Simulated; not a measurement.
**Al2O3: tests of the settings**

This session on Al2O3 sets out to test the ratio of density to wavefunction cutoff, then make a cell with atoms moved and axes strained at random.

Program: an electronic-structure code. Level of theory: DFT PBEsol, scalar-relativistic, plane waves, PAW. These are calculated values, not measurements.

## 1. The structure to begin with

The structure is orthorhombic, space group Cmc2_1 (No. 36). Conventional cell: a = 9.671 Å, b = 5.504 Å, c = 4.925 Å, α = 90.00°, β = 90.00°, γ = 90.00°. Al (site symmetry 1) is surrounded by 4 O at 1.68 to 1.80 Å. O (site symmetry m) is surrounded by 2 Al at 1.68 Å. O (site symmetry 1) has 3 Al at 1.78 to 1.80 Å as nearest neighbours.

Coordinates:

```
Al O
1.0
     4.83556   -2.75217    0.00000
     4.83556    2.75217    0.00000
     0.00000    0.00000    4.92453
Al O
4 6
Direct
  0.99233 0.67136 0.93177
  0.32864 0.00767 0.93177
  0.67136 0.99233 0.43177
  0.00767 0.32864 0.43177
  0.78090 0.21910 0.48915
  0.89894 0.65884 0.58752
  0.34116 0.10106 0.58752
  0.65884 0.89894 0.08752
  0.10106 0.34116 0.08752
  0.21910 0.78090 0.98915
```

Source of the structure: the Materials Project (structure only). It is taken as it stands there.

## 2. The base input

input.yaml reads:

```yaml
crystal:
  lattice:
    - [4.83555843, -2.75216853, 0.0]
    - [4.83555843, 2.75216853, 0.0]
    - [0.0, 0.0, 4.92453293]
  atoms:
    - { symbol: Al, position: [0.99232898, 0.67136322, 0.93177223] }
    - { symbol: Al, position: [0.32863678, 0.00767102, 0.93177223] }
    - { symbol: Al, position: [0.67136322, 0.99232898, 0.43177223] }
    - { symbol: Al, position: [0.00767102, 0.32863678, 0.43177223] }
    - { symbol: O, position: [0.78089821, 0.21910179, 0.4891512] }
    - { symbol: O, position: [0.89893713, 0.65883601, 0.58752217] }
    - { symbol: O, position: [0.34116399, 0.10106287, 0.58752217] }
    - { symbol: O, position: [0.65883601, 0.89893713, 0.08752217] }
    - { symbol: O, position: [0.10106287, 0.34116399, 0.08752217] }
    - { symbol: O, position: [0.21910179, 0.78089821, 0.9891512] }
basis:
  ecutwfc: 420
kpoints:
  mp_grid: { grid: [6, 6, 6] }
hamiltonian:
  xc: pbesol
scf:
  occupations: { method: gaussian, width: 0.02 }
output:
  forces: true
  stress: true
  eigenvalues: true
  populations: true
  write_density: true
  write_potential: true
  elf: true
  volumetric_format: npy
```

Its results, from an earlier run: -547.7501 eV/atom at zero smearing, pressure 1.80 GPa, largest force 0.088 eV/Å, gap on the mesh 4.24 eV, in 7 SCF cycles and 28 s.

## 3. Ratio of density to wavefunction cutoff set to 2

input.yaml, as its differences from that of step 2:

```diff
@@ -18,2 +18,3 @@
   ecutwfc: 420
+  ecutrho_ratio: 2
 kpoints:
@@ -28,6 +29 @@
   eigenvalues: true
-  populations: true
-  write_density: true
-  write_potential: true
-  elf: true
-  volumetric_format: npy
```

The run is started by

```
$ dft run input.yaml --threads 2 --pin off --max-ram 5120MiB --backend cpu --events-out ev --progress --plain --runs-dir out
```

Log (excerpt; [...] marks lines left out):

```text
Warning: basis.ecutrho_ratio = 2 (ecutrho = 840 eV) is below the records' recommended 1680 eV
settings of this run that can trade accuracy for cost: basis.ecutrho_ratio < 4. Do not mix this run's numbers with those of runs without the same settings; the input reference describes each key
Warning: RAYON_NUM_THREADS=2 ignored (pool sized by the plan → 2); use --threads N
[...]
Pseudopotentials: kind: paw
Pseudopotential: Al, paw, valence charge 3, recommended cutoff 420 eV (normal), Al.paw
Pseudopotential: O, paw, valence charge 6, recommended cutoff 420 eV (normal), O.paw
Functional definition: PBEsol
[...]
Crystal: 10 atoms, lattice volume = 131.074 Å³
Basis set: ecut = 420 eV, 2557 PW (Γ), exchange–correlation on 64×64×60 points (8 copies of the dense FFT grid, shifted against one another)
Bands: 34, of which v1, the nominal top of the filled ones, is band 24 counted from 1 (23 counted from 0)
Symmetry: 4 space group operations
Space group: Cmc21 (ITA 36), of the structure as read, at distance tolerance 5.1e-5 Å
k-points: 52 of 216 (time reversal used)
[...]
SCF iter   1: F=—  HF=-5477.574305 eV  |F-HF|=—  |Δ(HF+E_count)|=         —  Δρ=1.11e-2  dr2=1.31e-1  ethr=1.77e-3  ⟨swp⟩=6.9  Hψ=9131  notcnv=0  defer=9
[...]
SCF iter   7: F=-5477.537090 eV  HF=-5477.537090 eV  |F-HF|=2.66e-8  |Δ(HF+E_count)|=   4.52e-7  Δρ=3.83e-6  dr2=2.73e-8  ethr=2.08e-10  ⟨swp⟩=10.9  Hψ=8246  notcnv=0
[...]
SCF converged after 7 iterations
Free energy (F): -5477.537090 eV
[...]
E sigma→0 (E₀):  -5477.537090 eV
Fermi energy:    4.728772 eV
[...]
--- Forces (eV/Å), atoms counted from 1 ---
  atom   1  Al     0.07932137    -0.00861701    -0.01608782
  atom   2  Al    -0.07932137    -0.00861701    -0.01608782
  atom   3  Al     0.07932137     0.00861701    -0.01608782
  atom   4  Al    -0.07932137     0.00861701    -0.01608782
  atom   5  O      0.00000000     0.04875672     0.05988618
  atom   6  O     -0.02055720     0.00808536    -0.01392654
  atom   7  O      0.02055720     0.00808536    -0.01392654
  atom   8  O     -0.02055720    -0.00808536    -0.01392654
[...]
--- Stress (GPa, compression-positive) ---
        2.407700       0.000000       0.000000
        0.000000       2.345459       0.000000
        0.000000       0.000000       2.297875
  P = ⅓ Tr σ = 2.3503 GPa (23.503 kbar)
--- Band table (eV; the first three rows and the last of 52) ---
[...]
settings of this run that can trade accuracy for cost: basis.ecutrho_ratio < 4. Do not mix this run's numbers with those of runs without the same settings; the input reference describes each key
```

Run time: 19 s. Hardware: 2 threads of Arm Neoverse N1, shared host; peak memory 0.41 GiB.

Result: -547.7537 eV/atom at zero smearing, pressure 2.35 GPa, largest force 0.081 eV/Å and a gap of 4.24 eV on the mesh. The log warns that the cutoff lies under the recommended one.

## 4. Ratio of density to wavefunction cutoff set to 3

input.yaml, as its differences from that of step 3:

```diff
@@ -18,3 +18,3 @@
   ecutwfc: 420
-  ecutrho_ratio: 2
+  ecutrho_ratio: 3
 kpoints:
```

The run is started by

```
$ dft run input.yaml --threads 2 --pin off --max-ram 5120MiB --backend cpu --events-out ev --progress --plain --runs-dir out
```

Log (excerpt; [...] marks lines left out):

```text
Warning: basis.ecutrho_ratio = 3 (ecutrho = 1260 eV) is below the records' recommended 1680 eV
settings of this run that can trade accuracy for cost: basis.ecutrho_ratio < 4. Do not mix this run's numbers with those of runs without the same settings; the input reference describes each key
Warning: RAYON_NUM_THREADS=2 ignored (pool sized by the plan → 2); use --threads N
[...]
[... 4 set-up lines as earlier in the session ...]
[...]
Crystal: 10 atoms, lattice volume = 131.074 Å³
Basis set: ecut = 420 eV, 2557 PW (Γ), exchange–correlation on 72×72×64 points (8 copies of the dense FFT grid, shifted against one another)
Bands: 34, of which v1, the nominal top of the filled ones, is band 24 counted from 1 (23 counted from 0)
[... 1 set-up line as earlier in the session ...]
[...]
SCF converged after 7 iterations
Free energy (F): -5477.500530 eV
[...]
E sigma→0 (E₀):  -5477.500530 eV
Fermi energy:    4.725106 eV
[...]
--- Forces (eV/Å), atoms counted from 1 ---
  atom   1  Al     0.08143238    -0.00816165    -0.01617807
  atom   2  Al    -0.08143238    -0.00816165    -0.01617807
  atom   3  Al     0.08143238     0.00816165    -0.01617807
  atom   4  Al    -0.08143238     0.00816165    -0.01617807
  atom   5  O      0.00000000     0.05830937     0.06672016
  atom   6  O     -0.01610962     0.00617445    -0.01718427
  atom   7  O      0.01610962     0.00617445    -0.01718427
  atom   8  O     -0.01610962    -0.00617445    -0.01718427
[...]
--- Stress (GPa, compression-positive) ---
        1.803834       0.000000       0.000000
        0.000000       1.777635       0.000000
        0.000000       0.000000       1.797186
  P = ⅓ Tr σ = 1.7929 GPa (17.929 kbar)
--- Band table (eV; the first three rows and the last of 52) ---
[...]
settings of this run that can trade accuracy for cost: basis.ecutrho_ratio < 4. Do not mix this run's numbers with those of runs without the same settings; the input reference describes each key
```

It took 20 s on 2 threads of Arm Neoverse N1, shared host; peak memory 0.42 GiB.

Result: -547.7501 eV/atom at zero smearing, pressure 1.79 GPa, largest force 0.089 eV/Å and a gap of 4.24 eV on the mesh. The log warns that the cutoff lies under the recommended one.

## 5. Ratio of density to wavefunction cutoff set to 9

input.yaml, as its differences from that of step 4:

```diff
@@ -18,3 +18,3 @@
   ecutwfc: 420
-  ecutrho_ratio: 3
+  ecutrho_ratio: 9
 kpoints:
```

The run is started by

```
$ dft run input.yaml --threads 2 --pin off --max-ram 5120MiB --backend cpu --events-out ev --progress --plain --runs-dir out
```

Log (excerpt; [...] marks lines left out):

```text
Warning: RAYON_NUM_THREADS=2 ignored (pool sized by the plan → 2); use --threads N
[...]
[... 4 set-up lines as earlier in the session ...]
[...]
Crystal: 10 atoms, lattice volume = 131.074 Å³
Basis set: ecut = 420 eV, 2557 PW (Γ), exchange–correlation on 120×120×100 points (8 copies of the dense FFT grid, shifted against one another)
Bands: 34, of which v1, the nominal top of the filled ones, is band 24 counted from 1 (23 counted from 0)
[... 2 set-up lines as earlier in the session ...]
k-points: 52 of 216 (time reversal used)
[...]
SCF iter   7: F=-5477.501368 eV  HF=-5477.501368 eV  |F-HF|=5.69e-8  |Δ(HF+E_count)|=   1.14e-6  Δρ=4.15e-6  dr2=3.11e-8  ethr=2.08e-10  ⟨swp⟩=11.2  Hψ=8716  notcnv=0
[...]
SCF converged after 7 iterations
Free energy (F): -5477.501368 eV
[...]
E sigma→0 (E₀):  -5477.501368 eV
Fermi energy:    4.725104 eV
[...]
--- Forces (eV/Å), atoms counted from 1 ---
  atom   1  Al     0.08142689    -0.00818080    -0.01617931
  atom   2  Al    -0.08142689    -0.00818080    -0.01617931
  atom   3  Al     0.08142689     0.00818080    -0.01617931
  atom   4  Al    -0.08142689     0.00818080    -0.01617931
  atom   5  O      0.00000000     0.05829012     0.06654963
  atom   6  O     -0.01634300     0.00589067    -0.01709870
  atom   7  O      0.01634300     0.00589067    -0.01709870
  atom   8  O     -0.01634300    -0.00589067    -0.01709870
[...]
--- Stress (GPa, compression-positive) ---
        1.815316       0.000000       0.000000
        0.000000       1.789594       0.000000
        0.000000       0.000000       1.808419
  P = ⅓ Tr σ = 1.8044 GPa (18.044 kbar)
--- Band table (eV; the first three rows and the last of 52) ---
[...]
```

Wall time 21 s (2 threads of Arm Neoverse N1, shared host); peak memory 0.53 GiB.

Result: -547.7501 eV/atom at zero smearing, pressure 1.80 GPa, largest force 0.088 eV/Å and a gap of 4.24 eV on the mesh.

## 6. What the ratio of density to wavefunction cutoff changes

Energies are per atom, extrapolated to zero smearing, and count from the run at 9. Pressure is positive in compression.

| ratio | ΔE (meV/atom) | pressure (GPa) | largest change of a force component (eV/Å) | gap on the mesh (eV) | SCF cycles | CPU time |
| --- | --- | --- | --- | --- | --- | --- |
| 2 | -3.57 | 2.35 | 0.010 | 4.245 | 7 | 35 s |
| 3 | 0.08 | 1.79 | 0.000 | 4.239 | 7 | 37 s |
| 9 | 0.00 | 1.80 | 0.000 | 4.239 | 7 | 41 s |

Times: CPU seconds on a shared machine, a rough guide.

## 7. A displaced cell, for forces

input.yaml reads:

```yaml
crystal:
  lattice:
    - [4.8263441265, -2.7440795478, 0.0362455115]
    - [4.8374685522, 2.763625157, -0.0140360445]
    - [0.0113090611, -0.0449851045, 4.8642620173]
  atoms:
    - { symbol: Al, position: [0.9709674407, 0.6868077512, 0.9145145488] }
    - { symbol: Al, position: [0.357061785, -0.0085244643, 0.9257608088] }
    - { symbol: Al, position: [0.6501160144, 1.0048061106, 0.4470813393] }
    - { symbol: Al, position: [-0.0120817238, 0.3370692267, 0.4429529951] }
    - { symbol: O, position: [0.7940079826, 0.2075026848, 0.4881645685] }
    - { symbol: O, position: [0.9166257587, 0.6535995984, 0.5647920609] }
    - { symbol: O, position: [0.3473591707, 0.1127479983, 0.5621219967] }
    - { symbol: O, position: [0.6471282409, 0.9155529424, 0.0760450625] }
    - { symbol: O, position: [0.1113410118, 0.3205041718, 0.0858032848] }
    - { symbol: O, position: [0.2230535936, 0.7882453949, 0.9967678513] }
basis:
  ecutwfc: 420
kpoints:
  mp_grid: { grid: [6, 6, 6] }
hamiltonian:
  xc: pbesol
scf:
  occupations: { method: gaussian, width: 0.02 }
output:
  forces: true
  stress: true
  eigenvalues: true
```

The run is started by

```
$ dft run input.yaml --threads 2 --pin off --max-ram 5120MiB --backend cpu --events-out ev --progress --plain --runs-dir out
```

Log (excerpt; [...] marks lines left out):

```text
Warning: RAYON_NUM_THREADS=2 ignored (pool sized by the plan → 2); use --threads N
[...]
[... 4 set-up lines as earlier in the session ...]
[...]
Crystal: 10 atoms, lattice volume = 129.439 Å³
Basis set: ecut = 420 eV, 2531 PW (Γ), exchange–correlation on 80×80×72 points (8 copies of the dense FFT grid, shifted against one another)
Bands: 34, of which v1, the nominal top of the filled ones, is band 24 counted from 1 (23 counted from 0)
Symmetry: 1 space group operations
Space group: P1 (ITA 1), of the structure as read, at distance tolerance 5.1e-5 Å
k-points: 112 of 216 (time reversal used)
[...]
SCF iter   8: F=-5475.472876 eV  HF=-5475.472876 eV  |F-HF|=3.79e-8  |Δ(HF+E_count)|=   3.83e-7  Δρ=5.19e-6  dr2=3.79e-8  ethr=2.08e-10  ⟨swp⟩=10.1  Hψ=17470  notcnv=0
[...]
SCF converged after 8 iterations
Free energy (F): -5475.472876 eV
[...]
E sigma→0 (E₀):  -5475.472876 eV
Fermi energy:    4.981605 eV
[...]
--- Forces (eV/Å), atoms counted from 1 ---
  atom   1  Al     2.17756360    -3.16776858     2.18566297
  atom   2  Al    -2.59045478     4.10013192    -1.30480301
  atom   3  Al     4.15261175    -4.28598971    -3.70163951
  atom   4  Al     2.26744212    -2.56078686    -2.62577609
  atom   5  O     -3.26888480     0.59837613     0.85091645
  atom   6  O      0.53445082     2.23473657     0.75649553
  atom   7  O     -4.01210784     3.41475706     3.68197835
  atom   8  O      2.22053074    -2.62903171     1.66789250
[...]
--- Stress (GPa, compression-positive) ---
       10.624611      -8.361095       0.123834
       -8.361092       9.559960       3.402541
        0.123792       3.402564       1.997917
  P = ⅓ Tr σ = 7.3942 GPa (73.942 kbar)
--- Band table (eV; the first three rows and the last of 112) ---
[...]
```

It took 48 s on 2 threads of Arm Neoverse N1, shared host; peak memory 0.59 GiB.

The change: all atoms moved at random (spread 0.07 Å), cell strained at random (1 %), on a 6×6×6 mesh.

Read-out: -547.5473 eV/atom at zero smearing, pressure 7.39 GPa, largest force 7.023 eV/Å and a gap of 3.53 eV on the mesh.

## 8. Summary of results

| quantity | value |
| --- | --- |
| ratio of density to wavefunction cutoff: within 10 and 1 meV/atom of 9 from | 2; 3 |
| displaced cell | pressure 7.4 GPa, gap on the mesh 3.53 eV |

What this shows: In the sweep of the ratio of density to wavefunction cutoff, 3 already comes within 1 meV/atom of the reference, and so do all later runs. That is measured against the best run here, which may itself be short of the limit. Forces stay within 0.01 eV/Å of the reference from 2 on. In some runs cutoff or mesh lie under the advised values, so their numbers carry a basis error.
